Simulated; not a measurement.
Run this with the program through its Python package and show what comes out.

Script `trend_v.py`:
```python
# -*- coding: utf-8 -*-
"""Trends along isostructural compounds in space group Im-3m, after relaxing cells and atoms."""

import warnings

import dft as az
import numpy as np

FUNCTIONAL = "pbe"
TOLERANCE = 1e-10
CUTOFF_EV = 500
K_SPACING = 0.14
FILLING = "fermi_dirac"
SIGMA = 0.1

POLARISED = {"V"}


def run_phase(name, crystal):
    calc = (
        crystal.calculation()
        .functional(FUNCTIONAL)
        .scf(tolerance=TOLERANCE)
        .basis(CUTOFF_EV)
        .kpoints(spacing=K_SPACING)
        .occupations(FILLING, width=SIGMA)
        .stress()
        .band_table()
    )
    if name in POLARISED:
        calc = calc.spin("collinear")
    calc = calc.relax(force_tolerance=0.03, max_steps=60, cell=True)
    return calc.run(threads=1, backend="cpu")


def volume_per_atom(outcome):
    return abs(np.linalg.det(outcome.lattice.cell_ang)) / len(outcome.lattice.sites)


def main():
    warnings.simplefilter("ignore", az.DeckWarning)

    phases = {}
    v = (
        az.Lattice.of((-1.51435, 1.51435, 1.51435), (1.51435, -1.51435, 1.51435), (1.51435, 1.51435, -1.51435))
        .atom("V", (0.0, 0.0, 0.0))
        .moments(V=1.5)
    )
    phases["V"] = v
    hf = (
        az.Lattice.of((-1.805, 1.805, 1.805), (1.805, -1.805, 1.805), (1.805, 1.805, -1.805))
        .atom("Hf", (0.0, 0.0, 0.0))
    )
    phases["Hf"] = hf
    ta = (
        az.Lattice.from_parameters(2.860101, 2.860101, 2.860101, alpha=109.47122, beta=109.47122, gamma=109.47122)
        .atom("Ta", (0.0, 0.0, 0.0))
    )
    phases["Ta"] = ta
    w = (
        az.Lattice.bcc(3.16469)
        .space_group(229)
        .atom("W", (0.0, 0.0, 0.0))
        .primitive()
    )
    phases["W"] = w

    done = {name: run_phase(name, crystal) for name, crystal in phases.items()}

    rows = [(name, volume_per_atom(o), abs(o.report["magnetization_mub"])) for name, o in done.items()]
    print("  compound  V (A^3/atom)  M (muB/cell)")
    for row in rows:
        print(f"{str(row[0]):>10}  {row[1]:12.3f}  {row[2]:12.2f}")


if __name__ == "__main__":
    main()
```

```console
$ python trend_v.py
RunWarning: the starting moments were not kept: the SCF closed with an absolute magnetisation of 1.3e-7 μB, where they sum to 1.5 μB in size (1 site). That is at most 0.1 of that sum. Measured as dr2_m measures the in/out step, that magnetisation stands 8.2e-15 eV from none, at or under the dr2_threshold of 1.0e-10 eV: it is no larger than a step whose dr2_m would equal this threshold. The system may hold no moment; this SCF shows only that its start led to no more than that. To try another [...]
  compound  V (A^3/atom)  M (muB/cell)
         V        13.481          0.00
        Hf        22.351          0.00
        Ta        18.304          0.00
         W        16.137          0.00
```
(Warnings from the package without file and line, shortened, repeats left out.)

The SCF didn't keep the moments it started from (some shrank, vanished or turned); what is printed is the state reached. Spin-orbit coupling, which matters for elements this heavy, is left out. Members taken from a database of computed cells needn't be known phases. Magnetic phases start from parallel moments and may not end in their lowest magnetic state. The script silences the warnings on its input, which a real study should read. 

Timing: 5 timed runs behind this took 21 s to 1.9 min of wall time each (median 28 s), on one thread of Arm Neoverse V1. The hosts were shared, and the program was a development build.
